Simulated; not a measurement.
# WBr3F: from a guess to a relaxed structure, part 4 of 4

Where does this trial cell of WBr3F go when cell and atoms are let free?

DFT PBE, scalar-relativistic, plane waves, PAW. Earlier steps stand in the parts before.

### 5 Relaxing again on a mesh for the new cell

The input, input.yaml:

```yaml
crystal:
  lattice:
    - [-1.9226529543, 1.9226529543, 7.3984801354]
    - [1.9226529543, -1.9226529543, 7.3984801354]
    - [1.9226529543, 1.9226529543, -7.3984801354]
  atoms:
    - { symbol: W, position: [0.25, 0.75, 0.5], spin: 1.48 }
    - { symbol: Br, position: [0.6055275605, 0.6055275605, 0.0] }
    - { symbol: Br, position: [0.3944724395, 0.3944724395, 0.0] }
    - { symbol: Br, position: [0.75, 0.25, 0.5] }
    - { symbol: F, position: [0.0, 0.0, 0.0], spin: -0.17 }
basis:
  ecutwfc: 420
kpoints:
  mp_grid: { grid: [14, 14, 14] }
hamiltonian:
  xc: pbe
scf:
  occupations: { method: gaussian, width: 0.1 }
output:
  forces: true
  stress: true
  eigenvalues: true
  populations: true
magnetization:
  spin_polarized: true
relax:
  adjacent_minimum: "off"
  f_tol: 0.01
  max_steps: 80
  cell: { stress_tol: 0.05 }
```

Command:

```bash
$ dft run input.yaml --threads 1 --pin off --max-ram 2560MiB --backend cpu --events-out ev --progress --plain --runs-dir out
```

Standard output:

```text
Warning: RAYON_NUM_THREADS=1 ignored (pool sized by the plan → 1); use --threads N
basis.fft_grid_basis auto: the FFT boxes are laid along the combinations [[1, 0, 1], [0, 1, 1], [0, 0, 1]] of the cell's own vectors, 3.845, 3.845 and 7.882 Å long. The dense box has 27×27×54 points. Along the cell's own vectors, as sized, it would have 54×54×54, 4.00 times as many. Of the 8 symmetry operations that the crystal satisfies within crystal.symmetry.tolerance (time reversal apart; of a slab, those that keep its plane) the dense box along the cell's own vectors carries 8, and the one as laid loses 6 of those. basis.fft_grid_basis: typed keeps the cell's own vectors: state it where this run's energies or levels are differenced outside the engine with another run's, or held beside a run that keeps those vectors.
[... 10 set-up lines as earlier in the session ...]
Crystal: 5 atoms, lattice volume = 109.397 Å³
Basis set: ecut = 420 eV, 2157 PW (Γ), FFT grids on a1+a3, a2+a3, a3, exchange–correlation on 54×54×108 points (8 copies of the dense FFT grid, shifted against one another)
Bands: 27, of which v1, the nominal top of the filled ones, is band 21 counted from 1 (20 counted from 0)
[... 2 set-up lines as earlier in the session ...]
Magnetic group: BNS 119.315 (UNI 975), of the structure as read, at distance tolerance 4.8e-5 Å
k-points: 244 of 2744 (time reversal used)
[... 7 set-up lines as earlier in the session ...]
Starting moments: Σ|m| = 1.65 μB on 2 of 5 sites
[... 2 set-up lines as earlier in the session ...]
SCF iter   1: F=—  HF=-19538.977912 eV  |F-HF|=—  |Δ(HF+E_count)|=         —  Δρ=6.59e-2 (↑6.59e-2 ↓5.26e-2)  dr2=3.45e1  dr2_m=8.90e-2  M=0.779 μB ∫|m|=1.809 μB  β_m=0.30  ethr=3.10e-3  ⟨swp⟩=7.2  Hψ=67871  notcnv=0
Mixer restart at iter 1: flushing history
preconditioner: auto → Kerker (q_TF=auto, 2.326 Å⁻¹)  [metal: Δε(μ)=0.002 eV  Ē_g=8.019 eV  σ=0.100 eV  W_gap=0.01  n_scr=24 (ndim 8)  ℏωp=20.7 eV  f_vac=0.008  D(μ)=6.32/eV (n_scr^D=50)]
spin=Collinear: Kerker preconditioning applied to the charge; magnetization (m = ρ↑ − ρ↓) channel mixes plain (no charge-response kernel on spin).
SCF iter   2: F=—  HF=-19537.836097 eV  |F-HF|=—  |Δ(HF+E_count)|=    1.14e0  Δρ=3.26e-2 (↑3.26e-2 ↓2.27e-2)  dr2=1.43e1  dr2_m=8.85e-2  M=0.750 μB ∫|m|=1.884 μB  β_m=0.45  ethr=3.10e-3  ⟨swp⟩=3.1  Hψ=30308  notcnv=0  defer=264
SCF iter   3: F=—  HF=-19536.193566 eV  |F-HF|=—  |Δ(HF+E_count)|=    1.64e0  Δρ=1.27e-2 (↑1.06e-2 ↓1.27e-2)  dr2=1.64e0  dr2_m=8.23e-3  M=0.865 μB ∫|m|=1.954 μB  β_m=0.62  ethr=3.10e-3  ⟨swp⟩=3.2  Hψ=28672  notcnv=0  defer=264
SCF iter   4: F=—  HF=-19536.670625 eV  |F-HF|=—  |Δ(HF+E_count)|=   4.77e-1  Δρ=1.09e-2 (↑1.09e-2 ↓5.20e-3)  dr2=2.92e-1  dr2_m=2.96e-2  M=1.122 μB ∫|m|=1.875 μB  β_m=0.81  ethr=3.10e-3  ⟨swp⟩=2.0  Hψ=28002  notcnv=0  defer=262
SCF iter   5: F=—  HF=-19536.877065 eV  |F-HF|=—  |Δ(HF+E_count)|=         —  Δρ=3.31e-3 (↑2.96e-3 ↓3.31e-3)  dr2=3.24e-2  dr2_m=4.53e-3  M=1.319 μB ∫|m|=1.827 μB  β_m=0.81  ethr=6.96e-4  ⟨swp⟩=3.0  Hψ=25449  notcnv=0  defer=262
Mixer restart at iter 5: flushing history
SCF iter   6: F=—  HF=-19536.885769 eV  |F-HF|=—  |Δ(HF+E_count)|=   8.70e-3  Δρ=1.60e-3 (↑1.60e-3 ↓1.22e-3)  dr2=5.46e-3  dr2_m=1.35e-3  M=1.369 μB ∫|m|=1.904 μB  β_m=0.90  ethr=7.71e-5  ⟨swp⟩=2.4  Hψ=24307  notcnv=0  defer=262
SCF iter   7: F=—  HF=-19536.888039 eV  |F-HF|=—  |Δ(HF+E_count)|=         —  Δρ=1.14e-3 (↑1.14e-3 ↓8.62e-4)  dr2=1.38e-3  dr2_m=7.76e-4  M=1.421 μB ∫|m|=2.001 μB  β_m=0.90  ethr=1.30e-5  ⟨swp⟩=2.3  Hψ=20769  notcnv=0  defer=274
Mixer restart at iter 7: flushing history
SCF iter   8: F=—  HF=-19536.888973 eV  |F-HF|=—  |Δ(HF+E_count)|=   9.34e-4  Δρ=8.87e-4 (↑6.30e-4 ↓8.87e-4)  dr2=5.07e-4  dr2_m=4.53e-4  M=1.449 μB ∫|m|=2.049 μB  β_m=0.95  ethr=3.28e-6  ⟨swp⟩=2.0  Hψ=21528  notcnv=0  defer=286
SCF iter   9: F=—  HF=-19536.889201 eV  |F-HF|=—  |Δ(HF+E_count)|=   2.28e-4  Δρ=6.08e-4 (↑6.08e-4 ↓5.24e-4)  dr2=2.95e-4  dr2_m=2.45e-4  M=1.471 μB ∫|m|=2.087 μB  β_m=0.32  ethr=1.21e-6  ⟨swp⟩=2.0  Hψ=21615  notcnv=0  defer=286
SCF iter  10: F=—  HF=-19536.889256 eV  |F-HF|=—  |Δ(HF+E_count)|=   5.50e-5  Δρ=3.91e-4 (↑3.61e-4 ↓3.91e-4)  dr2=6.37e-5  dr2_m=1.27e-4  M=1.486 μB ∫|m|=2.113 μB  β_m=0.99  ethr=7.02e-7  ⟨swp⟩=2.0  Hψ=21565  notcnv=0  defer=286
SCF iter  11: F=—  HF=-19536.889362 eV  |F-HF|=—  |Δ(HF+E_count)|=   1.06e-4  Δρ=1.02e-4 (↑1.02e-4 ↓4.03e-5)  dr2=2.26e-5  dr2_m=3.13e-6  M=1.516 μB ∫|m|=2.166 μB  β_m=0.99  ethr=1.52e-7  ⟨swp⟩=2.4  Hψ=24076  notcnv=0  defer=286
SCF iter  12: F=—  HF=-19536.889348 eV  |F-HF|=—  |Δ(HF+E_count)|=   1.41e-5  Δρ=3.13e-5 (↑3.13e-5 ↓1.73e-5)  dr2=6.12e-6  dr2_m=9.41e-8  M=1.521 μB ∫|m|=2.175 μB  β_m=1.00  ethr=5.37e-8  ⟨swp⟩=2.0  Hψ=22354  notcnv=0  defer=286
SCF iter  13: F=—  HF=-19536.889349 eV  |F-HF|=—  |Δ(HF+E_count)|=   1.11e-6  Δρ=1.58e-5 (↑1.31e-5 ↓1.58e-5)  dr2=2.22e-6  dr2_m=6.48e-8  M=1.520 μB ∫|m|=2.174 μB  β_m=1.00  ethr=1.46e-8  ⟨swp⟩=2.1  Hψ=17282  notcnv=0  defer=286
SCF iter  14: F=—  HF=-19536.889349 eV  |F-HF|=—  |Δ(HF+E_count)|=   4.86e-8  Δρ=9.68e-6 (↑9.68e-6 ↓2.67e-6)  dr2=1.60e-7  dr2_m=2.40e-8  M=1.521 μB ∫|m|=2.175 μB  β_m=1.00  ethr=5.28e-9  ⟨swp⟩=2.4  Hψ=20800  notcnv=0  defer=286
SCF iter  15: F=—  HF=-19536.889349 eV  |F-HF|=—  |Δ(HF+E_count)|=   4.90e-8  Δρ=2.37e-6 (↑2.37e-6 ↓1.63e-6)  dr2=6.51e-8  dr2_m=5.20e-10  M=1.521 μB ∫|m|=2.175 μB  β_m=0.98  ethr=3.80e-10  ⟨swp⟩=2.0  Hψ=20704  notcnv=0  defer=286
SCF iter  16: F=-19536.889349 eV  HF=-19536.889349 eV  |F-HF|=5.00e-8  |Δ(HF+E_count)|=   4.69e-9  Δρ=2.88e-6 (↑2.88e-6 ↓1.33e-6)  dr2=5.44e-8  dr2_m=8.13e-10  M=1.521 μB ∫|m|=2.175 μB  ethr=1.55e-10  ⟨swp⟩=5.7  Hψ=48296  notcnv=0
SCF 1 converged in 16 iterations: F = -19536.889349 eV  dr2 = 5.44e-8
relax step   1: F+E_penalty+E_count = -19536.88934910 eV  Δ(F+E_penalty+E_count) = +0.000e0 eV  max|allowed force component| = 3.019e-3 eV/Å  Δτ_max = 0.0000 Å  P = -0.049 GPa  Ω = 109.397 Å³  (16 SCF iters, dr2 threshold 1.00e-7 eV, accepted)
Crystal: 5 atoms, lattice volume = 109.240 Å³
Initial density: handed on by an earlier stage of this run
Starting moments: Σ|m| = 1.65 μB on 2 of 5 sites; this step starts from the density that it was given
Initial wavefunctions: those handed on with the density
iter 1 solved again at ethr=2.19e-7 eV; its pass at ethr=3.10e-3 eV (dr2=9.22e-5 eV) is discarded
SCF iter   1: F=—  HF=-19536.889539 eV  |F-HF|=—  |Δ(HF+E_count)|=         —  Δρ=1.55e-4 (↑1.43e-4 ↓1.55e-4)  dr2=1.03e-4  dr2_m=1.48e-5  M=1.514 μB ∫|m|=2.167 μB  β_m=0.65  ethr=2.19e-7  ⟨swp⟩=3.2  Hψ=74873  notcnv=0
preconditioner: auto → Kerker (q_TF=auto, 2.023 Å⁻¹)  [metal: Δε(μ)=0.002 eV  Ē_g=8.473 eV  σ=0.100 eV  W_gap=0.01  n_scr=12 (ndim 8)  ℏωp=20.7 eV  f_vac=0.011  D(μ)=4.89/eV (n_scr^D=42)]
spin=Collinear: Kerker preconditioning applied to the charge; magnetization (m = ρ↑ − ρ↓) channel mixes plain (no charge-response kernel on spin).
SCF iter   2: F=—  HF=-19536.889539 eV  |F-HF|=—  |Δ(HF+E_count)|=   4.89e-7  Δρ=9.77e-5 (↑7.72e-5 ↓9.77e-5)  dr2=4.33e-5  dr2_m=4.59e-6  M=1.514 μB ∫|m|=2.165 μB  β_m=0.64  ethr=2.19e-7  ⟨swp⟩=2.0  Hψ=21416  notcnv=0
SCF iter   3: F=—  HF=-19536.889535 eV  |F-HF|=—  |Δ(HF+E_count)|=   3.93e-6  Δρ=5.99e-5 (↑2.79e-5 ↓5.99e-5)  dr2=1.62e-5  dr2_m=1.25e-6  M=1.513 μB ∫|m|=2.163 μB  β_m=0.68  ethr=1.03e-7  ⟨swp⟩=2.0  Hψ=21455  notcnv=0
SCF iter   4: F=—  HF=-19536.889530 eV  |F-HF|=—  |Δ(HF+E_count)|=   5.64e-6  Δρ=4.08e-5 (↑4.08e-5 ↓1.58e-5)  dr2=1.77e-6  dr2_m=5.59e-7  M=1.512 μB ∫|m|=2.160 μB  β_m=0.84  ethr=3.85e-8  ⟨swp⟩=2.1  Hψ=18621  notcnv=0
SCF iter   5: F=—  HF=-19536.889533 eV  |F-HF|=—  |Δ(HF+E_count)|=   3.85e-6  Δρ=2.49e-5 (↑2.49e-5 ↓9.43e-6)  dr2=1.06e-6  dr2_m=2.54e-7  M=1.512 μB ∫|m|=2.158 μB  β_m=0.92  ethr=4.22e-9  ⟨swp⟩=2.0  Hψ=21581  notcnv=0
SCF iter   6: F=—  HF=-19536.889534 eV  |F-HF|=—  |Δ(HF+E_count)|=   7.81e-7  Δρ=9.39e-6 (↑9.39e-6 ↓7.47e-6)  dr2=4.88e-8  dr2_m=5.73e-8  M=1.511 μB ∫|m|=2.157 μB  β_m=0.96  ethr=2.51e-9  ⟨swp⟩=2.1  Hψ=22537  notcnv=0
SCF iter   7: F=—  HF=-19536.889534 eV  |F-HF|=—  |Δ(HF+E_count)|=   4.97e-8  Δρ=4.45e-6 (↑2.60e-6 ↓4.45e-6)  dr2=2.77e-8  dr2_m=1.02e-8  M=1.510 μB ∫|m|=2.156 μB  β_m=0.98  ethr=1.16e-10  ⟨swp⟩=2.4  Hψ=23736  notcnv=0
SCF iter   8: F=—  HF=-19536.889534 eV  |F-HF|=—  |Δ(HF+E_count)|=   1.18e-8  Δρ=2.09e-6 (↑2.09e-6 ↓6.96e-7)  dr2=6.77e-9  dr2_m=7.11e-10  M=1.510 μB ∫|m|=2.156 μB  β_m=0.99  ethr=6.60e-11  ⟨swp⟩=2.6  Hψ=26912  notcnv=0
SCF iter   9: F=—  HF=-19536.889534 eV  |F-HF|=—  |Δ(HF+E_count)|=   6.71e-9  Δρ=7.58e-7 (↑7.58e-7 ↓2.57e-7)  dr2=1.60e-9  dr2_m=1.05e-10  M=1.510 μB ∫|m|=2.156 μB  β_m=0.99  ethr=1.61e-11  ⟨swp⟩=2.0  Hψ=21439  notcnv=0
SCF iter  10: F=-19536.889534 eV  HF=-19536.889534 eV  |F-HF|=1.10e-8  |Δ(HF+E_count)|=   1.84e-9  Δρ=1.37e-6 (↑1.37e-6 ↓5.70e-7)  dr2=1.17e-8  dr2_m=1.84e-10  M=1.510 μB ∫|m|=2.156 μB  ethr=3.82e-12  ⟨swp⟩=1.8  Hψ=38899  notcnv=0
SCF 2 converged in 10 iterations: F = -19536.889534 eV  dr2 = 1.17e-8
relax step   2: F+E_penalty+E_count = -19536.88953433 eV  Δ(F+E_penalty+E_count) = -1.852e-4 eV  max|allowed force component| = 1.008e-3 eV/Å  Δτ_max = 0.0009 Å  P = +0.001 GPa  Ω = 109.240 Å³  energy of the carried Pulay correction = +1.223e-4 eV  (10 SCF iters, dr2 threshold 1.64e-8 eV, accepted)
Initial wavefunctions: pseudopotential atomic-orbital guess (no wavefunctions were taken with the density)
iter 1 solved again at ethr=6.88e-7 eV; its pass at ethr=3.10e-3 eV (dr2=2.89e-4 eV) is discarded
SCF iter   1: F=—  HF=-19536.889414 eV  |F-HF|=—  |Δ(HF+E_count)|=         —  Δρ=7.44e-6 (↑7.44e-6 ↓4.14e-6)  dr2=7.70e-8  dr2_m=6.72e-9  M=1.510 μB ∫|m|=2.156 μB  β_m=0.65  ethr=6.88e-7  ⟨swp⟩=4.5  Hψ=110246  notcnv=0
eigensolver tolerance schedule: the retry pair's looser diagonalisation over-reported the residual by 3752.46 of it (diagonalisation noise at 5.01 of the residual, at the tolerance the schedule requests for it); recorded, not acted on — ethr = c·dr2/N_el stays at c = 1.0e-1
preconditioner: auto → Kerker (q_TF=auto, 2.023 Å⁻¹)  [metal: Δε(μ)=0.002 eV  Ē_g=8.473 eV  σ=0.100 eV  W_gap=0.01  n_scr=12 (ndim 8)  ℏωp=20.7 eV  f_vac=0.012  D(μ)=4.88/eV (n_scr^D=42)]
spin=Collinear: Kerker preconditioning applied to the charge; magnetization (m = ρ↑ − ρ↓) channel mixes plain (no charge-response kernel on spin).
SCF iter   2: F=—  HF=-19536.889413 eV  |F-HF|=—  |Δ(HF+E_count)|=   1.65e-6  Δρ=4.84e-6 (↑4.84e-6 ↓3.84e-6)  dr2=5.08e-8  dr2_m=4.03e-10  M=1.510 μB ∫|m|=2.156 μB  β_m=0.35  ethr=1.83e-10  ⟨swp⟩=3.6  Hψ=32080  notcnv=0
SCF iter   3: F=—  HF=-19536.889413 eV  |F-HF|=—  |Δ(HF+E_count)|=   2.83e-8  Δρ=1.60e-6 (↑1.60e-6 ↓1.57e-6)  dr2=4.43e-9  dr2_m=4.70e-11  M=1.510 μB ∫|m|=2.156 μB  β_m=0.67  ethr=1.21e-10  ⟨swp⟩=2.0  Hψ=21402  notcnv=0
SCF iter   4: F=—  HF=-19536.889413 eV  |F-HF|=—  |Δ(HF+E_count)|=   2.16e-8  Δρ=1.63e-6 (↑1.63e-6 ↓4.06e-7)  dr2=6.08e-9  dr2_m=5.12e-10  M=1.510 μB ∫|m|=2.156 μB  β_m=0.67  ethr=1.05e-11  ⟨swp⟩=2.0  Hψ=21485  notcnv=0
SCF iter   5: F=—  HF=-19536.889413 eV  |F-HF|=—  |Δ(HF+E_count)|=   2.19e-9  Δρ=1.03e-6 (↑1.03e-6 ↓2.95e-7)  dr2=2.89e-9  dr2_m=2.42e-10  M=1.510 μB ∫|m|=2.156 μB  β_m=0.84  ethr=1.05e-11  ⟨swp⟩=2.0  Hψ=14854  notcnv=0
SCF iter   6: F=—  HF=-19536.889413 eV  |F-HF|=—  |Δ(HF+E_count)|=  7.39e-10  Δρ=3.69e-7 (↑3.69e-7 ↓2.02e-7)  dr2=3.18e-10  dr2_m=4.68e-11  M=1.510 μB ∫|m|=2.156 μB  β_m=0.92  ethr=6.89e-12  ⟨swp⟩=2.1  Hψ=15642  notcnv=0
SCF iter   7: F=—  HF=-19536.889413 eV  |F-HF|=—  |Δ(HF+E_count)|=  4.00e-11  Δρ=1.29e-7 (↑8.66e-8 ↓1.29e-7)  dr2=5.05e-11  dr2_m=6.01e-12  M=1.510 μB ∫|m|=2.156 μB  β_m=0.96  ethr=1.00e-12  ⟨swp⟩=2.2  Hψ=16633  notcnv=0
SCF iter   8: F=—  HF=-19536.889413 eV  |F-HF|=—  |Δ(HF+E_count)|=  2.91e-11  Δρ=9.33e-8 (↑4.75e-8 ↓9.33e-8)  dr2=2.17e-11  dr2_m=3.00e-12  M=1.510 μB ∫|m|=2.156 μB  β_m=0.98  ethr=1.00e-12  ⟨swp⟩=1.0  Hψ=13176  notcnv=0
SCF iter   9: F=—  HF=-19536.889413 eV  |F-HF|=—  |Δ(HF+E_count)|=  3.64e-12  Δρ=9.00e-8 (↑9.00e-8 ↓5.03e-8)  dr2=5.29e-11  dr2_m=5.75e-13  M=1.510 μB ∫|m|=2.156 μB  β_m=0.99  ethr=1.00e-12  ⟨swp⟩=3.3  Hψ=44952  notcnv=0
SCF iter  10: F=-19536.889413 eV  HF=-19536.889413 eV  |F-HF|=3.64e-12  |Δ(HF+E_count)|=  7.28e-12  Δρ=2.31e-8 (↑2.31e-8 ↓1.25e-8)  dr2=2.15e-12  dr2_m=5.08e-14  M=1.510 μB ∫|m|=2.156 μB  ethr=1.00e-12  ⟨swp⟩=2.5  Hψ=37413  notcnv=0
SCF 3 converged in 10 iterations: F = -19536.889413 eV  dr2 = 2.15e-12
relax step   3: F+E_penalty+E_count = -19536.88941289 eV  Δ(F+E_penalty+E_count) = +1.214e-4 eV  max|allowed force component| = 9.951e-4 eV/Å  Δτ_max = 0.0000 Å  P = -0.001 GPa  Ω = 109.240 Å³  stress off target by 1.60e-2 GPa  SCF on the basis re-selected at this cell (its energy is not comparable with the rows above)  (10 SCF iters)
basis re-selected at this cell: Δ(F+E_penalty+E_count) = +1.214e-4 eV, ΔP = -0.002 GPa vs the last step (what re-selecting the basis moved, of the pressure what is left beyond the Pulay correction that the steps carried, after the strain that the cell walked since its last selection, with what the two solves' SCF thresholds leave and, on support functions, any second-order correction that the steps lacked; it is no measure of the basis error at this ecutwfc). This SCF's stress stands 1.60e-2 GPa from its target on what of the cell is left free (relax.cell.stress_tol is 5.00e-2 GPa) and its largest allowed force component is 9.95e-4 eV/Å (relax.f_tol is 1.00e-2 eV/Å): within both
SCF converged after 10 iterations
Magnetization: 1.5102 μB (21.7551 up, 20.2449 down)
Absolute magnetization: 2.1539 μB (∫|ρ↑−ρ↓|, with the PAW one-centre terms)
Spin contamination: 0.1888 ħ² per cell (⟨S²⟩ above its minimum at these occupations)
Per-site moments (μB) at R_I (Å): [(1.3057323814453372, 1.1205846667015826), (-0.07531456043401334, 1.1860681898130343), (-0.07531456043401315, 1.186068189813034), (0.05491022637211488, 1.1205846667015826), (-0.147891855215414, 1.2924460524389223)]
Free energy (F): -19536.889413 eV
Harris-Foulkes:  -19536.889413 eV  (|F-HF|=3.64e-12)
Internal energy: -19536.864993 eV  (E = F + TS)
E sigma→0 (E₀):  -19536.877203 eV
Entropy (-TS):   -0.024420 eV (-4.884 meV/atom)
Fermi energy:    7.008068 eV
--- Per-component energies (eV) ---
  E_band       = -307.145204
  E_kinetic    = 1048.504026
  E_local      = -2534.800177  (includes V_loc(G=0)·N_el)
  E_nonlocal   = 288.497107
  E_hartree    = 880.176693
  E_xc         = -1132.749194
  E_vxc        = -642.527851  (∫ρ·V_xc dr)
  E_paw        = -15504.197728  (= ΣΔE_a)
  E_vpaw       = -227.173696  (= ΣTr[D̂ρ^β])
  E_aug_tail   = 0.001982  (compensation charges beyond the density's cutoff)
  E_ewald      = -2582.297703
  E_smearing   = -0.024420  (= −TS)
  E_closure    = -0.000000  (closes the sum)
  Σ components = -19536.889413   (vs F -19536.889413, Δ=0.00e0)
--- Forces (eV/Å), atoms counted from 1 ---
  atom   1  W      0.00000000    -0.00000000    -0.00000000
  atom   2  Br    -0.00000000    -0.00000000    -0.00099507
  atom   3  Br    -0.00000000    -0.00000000     0.00099507
  atom   4  Br     0.00000000    -0.00000000    -0.00000000
  atom   5  F      0.00000000    -0.00000000    -0.00000000
  max |Σ_I F_I| component: 1.14e-16 eV/Å
--- Stress (GPa, compression-positive) ---
       -0.009604      -0.000000       0.000000
       -0.000000      -0.009604      -0.000000
        0.000000      -0.000000       0.016002
  P = ⅓ Tr σ = -0.0011 GPa (-0.011 kbar)
--- Band table (eV; the first three rows and the last of 488) ---
  k-point 0 ↑: bands = ["-68.4554", "-32.8445", "-32.7319", "-32.7319", "-12.3868", "-10.8884", "-8.2946", "-7.9135", "1.7209", "1.7209", "1.7368", "2.4813", "3.1194", "3.3922", "3.3922", "5.2226", "5.5601", "5.5601", "5.7632", "6.0044", "6.2129", "6.2129", "7.3903", "7.4668", "7.4668", "7.6597", "12.6381"]
  k-point 1 ↑: bands = ["-68.4554", "-32.8443", "-32.7332", "-32.7331", "-12.3827", "-10.8350", "-8.2799", "-7.9241", "1.0955", "1.4342", "1.7062", "2.7118", "3.2822", "3.3033", "3.6373", "5.1358", "5.3628", "5.5125", "6.0773", "6.1924", "6.3302", "6.4225", "7.1757", "7.3483", "7.6050", "8.0187", "12.7729"]
  k-point 2 ↑: bands = ["-68.4553", "-32.8436", "-32.7369", "-32.7364", "-12.3719", "-10.6888", "-8.2384", "-7.9600", "0.2109", "1.0400", "1.5279", "2.8479", "3.0777", "3.3841", "4.3188", "4.9088", "5.1005", "5.6495", "6.0935", "6.2391", "6.4968", "6.9523", "6.9754", "7.5451", "7.6828", "9.0823", "13.0444"]
  k-point 243 ↓: bands = ["-67.7768", "-32.0239", "-31.7688", "-31.7688", "-12.6328", "-10.8058", "-8.6177", "-7.6908", "1.0301", "1.7590", "1.7590", "3.7716", "3.7716", "3.7761", "3.9727", "5.0021", "5.0021", "5.7912", "6.1557", "6.4137", "6.4137", "6.6161", "6.8479", "8.1288", "8.1288", "9.0000", "12.5483"]
--- Relaxed structure (2 steps of the walk, 2 accepted, 1 SCFs on fresh bases) ---
  F+E_penalty+E_count = -19536.88941289 eV   max|allowed force component| = 9.951e-4 eV/Å   (the final SCF, on the basis selected at the relaxed cell)
  cell:  # Å, volume = 109.2404 Å³
    - [-1.9209042829535912, 1.9209042829535912, 7.401367300209827]
    - [1.9209042829535912, -1.9209042829535912, 7.401367300209827]
    - [1.9209042829535912, 1.9209042829535912, -7.401367300209827]
  atoms:
    - { symbol: W, position: [0.2500000000000001, 0.75, 0.5] }
    - { symbol: Br, position: [0.6054641057149516, 0.6054641057149516, 8.267012121079507e-34] }
    - { symbol: Br, position: [0.3945358942850485, 0.3945358942850485, 3.5302585306450205e-34] }
    - { symbol: Br, position: [0.75, 0.2500000000000001, 0.5] }
    - { symbol: F, position: [2.3329402505745506e-35, -6.431973342229177e-35, -8.264061387500658e-35] }
--- Löwdin populations: 5 sites ---
  site symbol       q [e]    m [muB]
     0      W     13.4034     1.7347
     1     Br      6.8964    -0.0814
     2     Br      6.8964    -0.0814
     3     Br      6.8596     0.0537
     4      F      7.6110    -0.1520
  spilling = 0.007934 (of n_electrons = 42.000000)
```

It took 5 min on 1 thread of Intel Xeon 6985P-C at 2.30GHz (Granite Rapids), shared host; peak memory 1.3 GiB.

Relaxation path:

| step | E - E(step 1) (eV/cell) | largest force component (eV/Å) | pressure (GPa) | volume (Å³) |
| --- | --- | --- | --- | --- |
| 1 | 0.0000 | 0.0030 | -0.05 | 109.40 |
| 2 | -0.0002 | 0.0010 | 0.00 | 109.24 |
| 3 | -0.0001 | 0.0010 | 0.00 | 109.24 |

Step 1 is the start. Step 3 repeats the geometry before it on a plane-wave basis chosen anew for that cell, so its energy need not be comparable with the rows above.

Lengths and angles in the start's conventional setting:

|  | before | after | change |
| --- | --- | --- | --- |
| a (Å) | 3.845 | 3.842 | -0.1 % |
| b (Å) | 3.845 | 3.842 | -0.1 % |
| c (Å) | 14.797 | 14.803 | 0.0 % |
| volume (Å³/atom) | 21.88 | 21.85 | -0.1 % |
| shortest distance (Å) | 2.719 | 2.717 | -0.1 % |
| space group (0.01 Å) | I-4m2 | I-4m2 | same |

Forces and stress were held to the start's 8 operations: a distortion of lower symmetry was not tested.

By site:

| atom | moment in the atom's sphere (μB) | Löwdin electrons |
| --- | --- | --- |
| W1 | 1.31 | 13.40 |
| Br2 | -0.08 | 6.90 |
| Br3 | -0.08 | 6.90 |
| Br4 | 0.05 | 6.86 |
| F5 | -0.15 | 7.61 |

The Löwdin counts miss 0.33 of the 42 electrons, which the atomic orbitals do not span, so they are no charges.

### 6 Summary of results

What follows sums up all 4 parts. Changes of volume or cell count from the first structure of part 1.

| quantity | value |
| --- | --- |
| symmetry at the end (tolerance 0.05 Å) | space group I-4m2 (No. 119) |
| conventional cell | a = 3.842 Å, b = 3.842 Å, c = 14.803 Å, α = 90.00°, β = 90.00°, γ = 90.00° |
| volume | 21.85 Å³/atom |
| energy over the elements (uncorrected; H, N, O, F and Cl as molecules) | +0.62 eV/atom |
| gap on the mesh | none (metal) |
| total moment | 1.51 μB/cell |

The space group I-4m2 (No. 119) is kept, and the volume per atom shrinks by 12.6 % from the first guess. The formation energy is positive, so the separate elements lie lower. No finished test with a distortion of lower symmetry is shown, so the end may be a saddle point. The runs treat W without spin-orbit coupling. Other magnetic orders were not searched.
